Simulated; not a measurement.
# The manganese atom (sextet): density functionals in def2-QZVPP, part 2 of 2

Gaussian basis; def2-QZVPP, all electrons in the functionals, frozen cores in the correlation of double hybrids and RPA. Earlier steps stand in the parts before.

## 11. r2SCAN0 (unrestricted)

Contents of in.yaml:

```yaml
crystal:
  periodic: [false, false, false]
  atoms:
    - {symbol: Mn, position_ang: [0.000000, 0.000000, 0.000000]}
basis:
  gaussian: {orbitals: "def2-QZVPP.json"}
magnetization: {spin_polarized: true, initial_magnetization: 5}
hamiltonian: {xc: {name: r2SCAN0}}
```

Launch:

```
dft run in.yaml --threads 1 --pin off --events-out ev --progress --plain --max-ram 2611MiB
```

Output (excerpt; [...] marks lines left out):

```text
Functional definition: r2SCAN0
  name "r2SCAN0"
  cite "Bursch, Neugebauer, Ehlert & Grimme, J. Chem. Phys. 156, 134105 (2022) doi:10.1063/5.0086040"
  cite "Furness, Kaplan, Ning, Perdew & Sun, J. Phys. Chem. Lett. 11, 8208 (2020) doi:10.1021/acs.jpclett.0c02405"
  cite "Furness, Kaplan, Ning, Perdew & Sun, J. Phys. Chem. Lett. 11, 9248 (2020) doi:10.1021/acs.jpclett.0c03077"
  parent r2scan
[...]
608 factors; their error is unknown
[...]
mean field -31319.18839031 eV, -1150.9589444354 hartree, gradient 1.2e-5 eV, S^2 8.774019; 3 other end points of the search recorded, 0 dependent functions left out
reference -31319.18840900 eV, -1150.9589451223 hartree; 15, 10 occupied and 85, 90 virtual orbitals, 608 factors
Total energy: -31319.18840900 eV, -1150.9589451223 hartree
```

Run time: 7 s. Hardware: 1 thread of Intel Xeon, shared host.

From the report: ⟨S²⟩ of the determinant 8.774 (pure sextet: 8.75).

## 12. BHLYP (unrestricted)

in.yaml, as its differences from that of step 11:

```diff
@@ -7,2 +7,2 @@
 magnetization: {spin_polarized: true, initial_magnetization: 5}
-hamiltonian: {xc: {name: r2SCAN0}}
+hamiltonian: {xc: {name: BHLYP}}
```

Same command.

Output:

```text
Functional definition: BHLYP
  name "BHLYP"
  cite "Becke, J. Chem. Phys. 98, 1372 (1993) doi:10.1063/1.464304"
  cite "Becke, Phys. Rev. A 38, 3098 (1988) doi:10.1103/PhysRevA.38.3098"
  cite "Lee, Yang & Parr, Phys. Rev. B 37, 785 (1988) doi:10.1103/PhysRevB.37.785"
  parameter a = 0.5
  exchange = (1 - a)*b88_x + a*exact_x
  correlation = lyp_c
693 factors; their error is unknown
mean field evaluation 1: about -31319.6438 eV, gradient 1.3e1 eV
mean field evaluation 2: about -31319.7465 eV, gradient 9.9e0 eV
mean field evaluation 4: about -31319.9497 eV, gradient 8.0e-2 eV
mean field evaluation 8: about -31320.0938 eV, gradient 7.3e-4 eV
mean field -31320.09380523 eV, -1150.9922178200 hartree, gradient 5.2e-6 eV, S^2 8.756662; 0 other end points of the search recorded, 0 dependent functions left out
reference -31320.09390580 eV, -1150.9922215160 hartree; 15, 10 occupied and 85, 90 virtual orbitals, 693 factors
Total energy: -31320.09390580 eV, -1150.9922215160 hartree
```

It took 2.4 s on 1 thread of Intel Xeon, shared host.

From the report: ⟨S²⟩ of the determinant 8.757 (pure sextet: 8.75).

## 13. CAM-B3LYP (unrestricted)

in.yaml, as its differences from that of step 12:

```diff
@@ -7,2 +7,2 @@
 magnetization: {spin_polarized: true, initial_magnetization: 5}
-hamiltonian: {xc: {name: BHLYP}}
+hamiltonian: {xc: {name: CAM-B3LYP}}
```

Launched as before.

Output (excerpt; [...] marks lines left out):

```text
Functional definition: CAM-B3LYP
  name "CAM-B3LYP"
  cite "Yanai, Tew & Handy, Chem. Phys. Lett. 393, 51 (2004) doi:10.1016/j.cplett.2004.06.011"
  cite "Iikura, Tsuneda, Yanai & Hirao, J. Chem. Phys. 115, 3540 (2001) doi:10.1063/1.1383587"
  cite "Becke, Phys. Rev. A 38, 3098 (1988) doi:10.1103/PhysRevA.38.3098"
  cite "Lee, Yang & Parr, Phys. Rev. B 37, 785 (1988) doi:10.1103/PhysRevB.37.785"
  cite "Vosko, Wilk & Nusair, Can. J. Phys. 58, 1200 (1980) doi:10.1139/p80-159"
[...]
  # Exact exchange under (alpha + beta erf(omega r))/r, Becke's under what is left of 1/r.
[...]
589 factors; their error is unknown
114 factors; integrals over basis functions are off by at most 1.6e-4 eV
[...]
mean field -31321.98039337 eV, -1151.0615486556 hartree, gradient 6.8e-6 eV, S^2 8.757280; 2 other end points of the search recorded, 0 dependent functions left out
reference -31321.98046614 eV, -1151.0615513298 hartree; 15, 10 occupied and 85, 90 virtual orbitals, 589 factors
Total energy: -31321.98046614 eV, -1151.0615513298 hartree
```

Wall time 4.3 s (1 thread of Intel Xeon, shared host).

From the report: ⟨S²⟩ of the determinant 8.757 (pure sextet: 8.75).

## 14. wB97X-V (unrestricted)

in.yaml, as its differences from that of step 13:

```diff
@@ -7,2 +7,2 @@
 magnetization: {spin_polarized: true, initial_magnetization: 5}
-hamiltonian: {xc: {name: CAM-B3LYP}}
+hamiltonian: {xc: {name: wB97X-V}}
```

The command is unchanged.

Output (excerpt; [...] marks lines left out):

```text
Functional definition: wB97X-V
  name "wB97X-V"
  cite "Mardirossian & Head-Gordon, Phys. Chem. Chem. Phys. 16, 9904 (2014) doi:10.1039/C3CP54374A"
  cite "Becke, J. Chem. Phys. 107, 8554 (1997) doi:10.1063/1.475007"
  cite "Vydrov & Van Voorhis, J. Chem. Phys. 133, 244103 (2010) doi:10.1063/1.3521275"
[...]
      + integral(e_c_pw_opposite_spin*poly(b97_u_opposite, cos0, cos1)) + vv10(b, c)
581 factors; their error is unknown
105 factors; integrals over basis functions are off by at most 7.9e-5 eV
[...]
mean field -31316.15726988 eV, -1150.8475528144 hartree, gradient 1.3e-5 eV, S^2 8.756848; 2 other end points of the search recorded, 0 dependent functions left out
reference -31316.15726868 eV, -1150.8475527702 hartree; 15, 10 occupied and 85, 90 virtual orbitals, 581 factors
Total energy: -31316.15726868 eV, -1150.8475527702 hartree
```

Run time: 7.5 s. Hardware: 1 thread of Intel Xeon, shared host.

From the report: ⟨S²⟩ of the determinant 8.757 (pure sextet: 8.75).

## 15. wB97M-V (unrestricted)

in.yaml, as its differences from that of step 14:

```diff
@@ -7,2 +7,3 @@
 magnetization: {spin_polarized: true, initial_magnetization: 5}
-hamiltonian: {xc: {name: wB97X-V}}
+hamiltonian: {xc: {name: wB97M-V}}
+output: {orbitals: {seedname: orbitals}}
```

Same command.

Output (excerpt; [...] marks lines left out):

```text
Functional definition: wB97M-V
  name "wB97M-V"
  cite "Mardirossian & Head-Gordon, J. Chem. Phys. 144, 214110 (2016) doi:10.1063/1.4952647"
  cite "Becke, J. Chem. Phys. 107, 8554 (1997) doi:10.1063/1.475007"
  cite "Vydrov & Van Voorhis, J. Chem. Phys. 133, 244103 (2010) doi:10.1063/1.3521275"
  # Of w^i u^j: cxij and so on, Table III.
[...]
  gx(w, u) = 1 - cx + cx01*u + cx10*w
  gss(w, u) = css00 + css04*u^4 + css10*w + css20*w^2 + css43*w^4*u^3
  gos(w, u) = cos00 + cos10*w + (cos20 + cos21*u)*w^2 + (cos60 + cos61*u)*w^6
[...]
      + integral(e_c_pw_mod_opposite_spin*gos(b97_w_opposite, b97_u_opposite)) + vv10(b, c)
566 factors; their error is unknown
105 factors; integrals over basis functions are off by at most 7.9e-5 eV
[...]
mean field -31318.55293544 eV, -1150.9355918999 hartree, gradient 1.7e-5 eV, S^2 8.755401; 0 other end points of the search recorded, 0 dependent functions left out
reference -31318.55296957 eV, -1150.9355931540 hartree; 15, 10 occupied and 85, 90 virtual orbitals, 566 factors
Total energy: -31318.55296957 eV, -1150.9355931540 hartree
```

Wall time 7.1 s (1 thread of Intel Xeon, shared host); peak memory 0.26 GiB.

From the report: ⟨S²⟩ of the determinant 8.755 (pure sextet: 8.75).

## 16. HSE06 (unrestricted)

in.yaml, as its differences from that of step 15:

```diff
@@ -7,3 +7,2 @@
 magnetization: {spin_polarized: true, initial_magnetization: 5}
-hamiltonian: {xc: {name: wB97M-V}}
-output: {orbitals: {seedname: orbitals}}
+hamiltonian: {xc: {name: HSE06}}
```

The command is unchanged.

Output (excerpt; [...] marks lines left out):

```text
Functional definition: HSE06
  name "HSE06"
  cite "Heyd, Scuseria & Ernzerhof, J. Chem. Phys. 118, 8207 (2003) doi:10.1063/1.1564060"
  cite "Krukau, Vydrov, Izmaylov & Scuseria, J. Chem. Phys. 125, 224106 (2006) doi:10.1063/1.2404663"
  cite "Heyd & Scuseria, J. Chem. Phys. 120, 7274 (2004) doi:10.1063/1.1668634"
  cite "Ernzerhof & Perdew, J. Chem. Phys. 109, 3313 (1998) doi:10.1063/1.476928"
  cite "Perdew, Burke & Ernzerhof, Phys. Rev. Lett. 77, 3865 (1996) doi:10.1103/PhysRevLett.77.3865"
  parent pbe
[...]
  # The whole range is PBE's own exchange, as in plane waves. The composition of these papers is wPBEh.
[...]
608 factors; their error is unknown
35 factors; integrals over basis functions are off by at most 1.7e-4 eV
[...]
mean field -31314.29434905 eV, -1150.7790917365 hartree, gradient 2.6e-5 eV, S^2 8.761168; 2 other end points of the search recorded, 0 dependent functions left out
reference -31314.29437866 eV, -1150.7790928248 hartree; 15, 10 occupied and 85, 90 virtual orbitals, 608 factors
Total energy: -31314.29437866 eV, -1150.7790928248 hartree
```

Wall time 3.4 s (1 thread of Intel Xeon, shared host).

From the report: ⟨S²⟩ of the determinant 8.761 (pure sextet: 8.75).

## 17. B2PLYP (unrestricted)

in.yaml, as its differences from that of step 16:

```diff
@@ -7,2 +7,3 @@
 magnetization: {spin_polarized: true, initial_magnetization: 5}
-hamiltonian: {xc: {name: HSE06}}
+hamiltonian: {xc: {name: B2PLYP}}
+correlation: {electrons: outside_noble_gas}
```

Launched as before.

Output (excerpt; [...] marks lines left out):

```text
Functional definition: B2PLYP
  name "B2PLYP"
  cite "Grimme, J. Chem. Phys. 124, 034108 (2006) doi:10.1063/1.2148954"
  cite "Becke, Phys. Rev. A 38, 3098 (1988) doi:10.1103/PhysRevA.38.3098"
  cite "Lee, Yang & Parr, Phys. Rev. B 37, 785 (1988) doi:10.1103/PhysRevB.37.785"
[...]
687 factors; integrals over basis functions are off by at most 1.4e-4 eV
[...]
mean field -31312.04638384 eV, -1150.6964805387 hartree, gradient 2.4e-6 eV, S^2 8.759530; 0 other end points of the search recorded, 0 dependent functions left out
9 core orbitals not correlated: weight in the atoms' cores, before any rotation towards them, 1.000 or more for the frozen orbitals, at most 0.000 for the correlated occupied ones
reference -31312.04647812 eV, -1150.6964840036 hartree; 6, 1 occupied and 85, 90 virtual orbitals, 687 factors
second order -4.23705591 eV of doubles, -0.00000000 eV of singles
Total energy: -31313.19048322 eV, -1150.7385254155 hartree
```

Run time: 3.7 s. Hardware: 1 thread of Intel Xeon, shared host.

From the report: ⟨S²⟩ of the determinant 8.760 (pure sextet: 8.75).

## 18. PBE-QIDH (unrestricted)

in.yaml, as its differences from that of step 17:

```diff
@@ -7,3 +7,3 @@
 magnetization: {spin_polarized: true, initial_magnetization: 5}
-hamiltonian: {xc: {name: B2PLYP}}
+hamiltonian: {xc: {name: PBE-QIDH}}
 correlation: {electrons: outside_noble_gas}
```

Same command.

Output (excerpt; [...] marks lines left out):

```text
Functional definition: PBE-QIDH
  name "PBE-QIDH"
  cite "Brémond, Sancho-García, Pérez-Jiménez & Adamo, J. Chem. Phys. 141, 031101 (2014) doi:10.1063/1.4890314"
  cite "Perdew, Burke & Ernzerhof, Phys. Rev. Lett. 77, 3865 (1996) doi:10.1103/PhysRevLett.77.3865"
[...]
687 factors; integrals over basis functions are off by at most 1.4e-4 eV
[...]
mean field -31306.97865865 eV, -1150.5102450731 hartree, gradient 7.5e-7 eV, S^2 8.763834; 4 other end points of the search recorded, 0 dependent functions left out
9 core orbitals not correlated: weight in the atoms' cores, before any rotation towards them, 1.000 or more for the frozen orbitals, at most 0.000 for the correlated occupied ones
reference -31306.97866772 eV, -1150.5102454063 hartree; 6, 1 occupied and 85, 90 virtual orbitals, 687 factors
second order -3.89165475 eV of doubles, -0.00000000 eV of singles
Total energy: -31308.27588597 eV, -1150.5579172977 hartree
```

Wall time 7 s (1 thread of Intel Xeon, shared host).

From the report: ⟨S²⟩ of the determinant 8.764 (pure sextet: 8.75).

## 19. Side by side

| functional | energy (eV) | ⟨S²⟩ | time |
| --- | --- | --- | --- |
| SPW92 | -31255.5967 | 8.761 | 8 s |
| PBE | -31313.4593 | 8.762 | 55 s |
| BLYP | -31321.4457 | 8.758 | 14 s |
| revPBE | -31317.2430 | 8.765 | 31 s |
| r2SCAN | -31319.5191 | 8.780 | 24 s |
| B97M-V | -31313.0669 | 8.768 | 27 s |
| PBE0 | -31314.4671 | 8.761 | 3.4 s |
| B3LYP | -31321.1607 | 8.758 | 3.3 s |
| r2SCANh | -31319.3811 | 8.777 | 8.5 s |
| r2SCAN0 | -31319.1884 | 8.774 | 7 s |
| BHLYP | -31320.0939 | 8.757 | 2.4 s |
| CAM-B3LYP | -31321.9805 | 8.757 | 4.3 s |
| wB97X-V | -31316.1573 | 8.757 | 7.5 s |
| wB97M-V | -31318.5530 | 8.755 | 7.1 s |
| HSE06 | -31314.2944 | 8.761 | 3.4 s |
| B2PLYP | -31313.1905 | 8.760 | 3.7 s |
| PBE-QIDH | -31308.2759 | 8.764 | 7 s |

Orbital levels of the runs that wrote orbitals: PBE HOMO -4.37, LUMO -3.91 eV; PBE0 HOMO -5.06, LUMO -1.31 eV; wB97M-V HOMO -7.01, LUMO 0.24 eV.

## 20. Outcome

This closing draws on all 2 parts.

| quantity | value |
| --- | --- |
| spread of total energies | 66.4 eV |
| quickest, slowest | BHLYP 2.4 s, PBE 55 s |

**Reading.** Total energies of different functionals can't be ranked; only differences within one functional count. These atomic energies are the zero for atomisation energies at the same level.
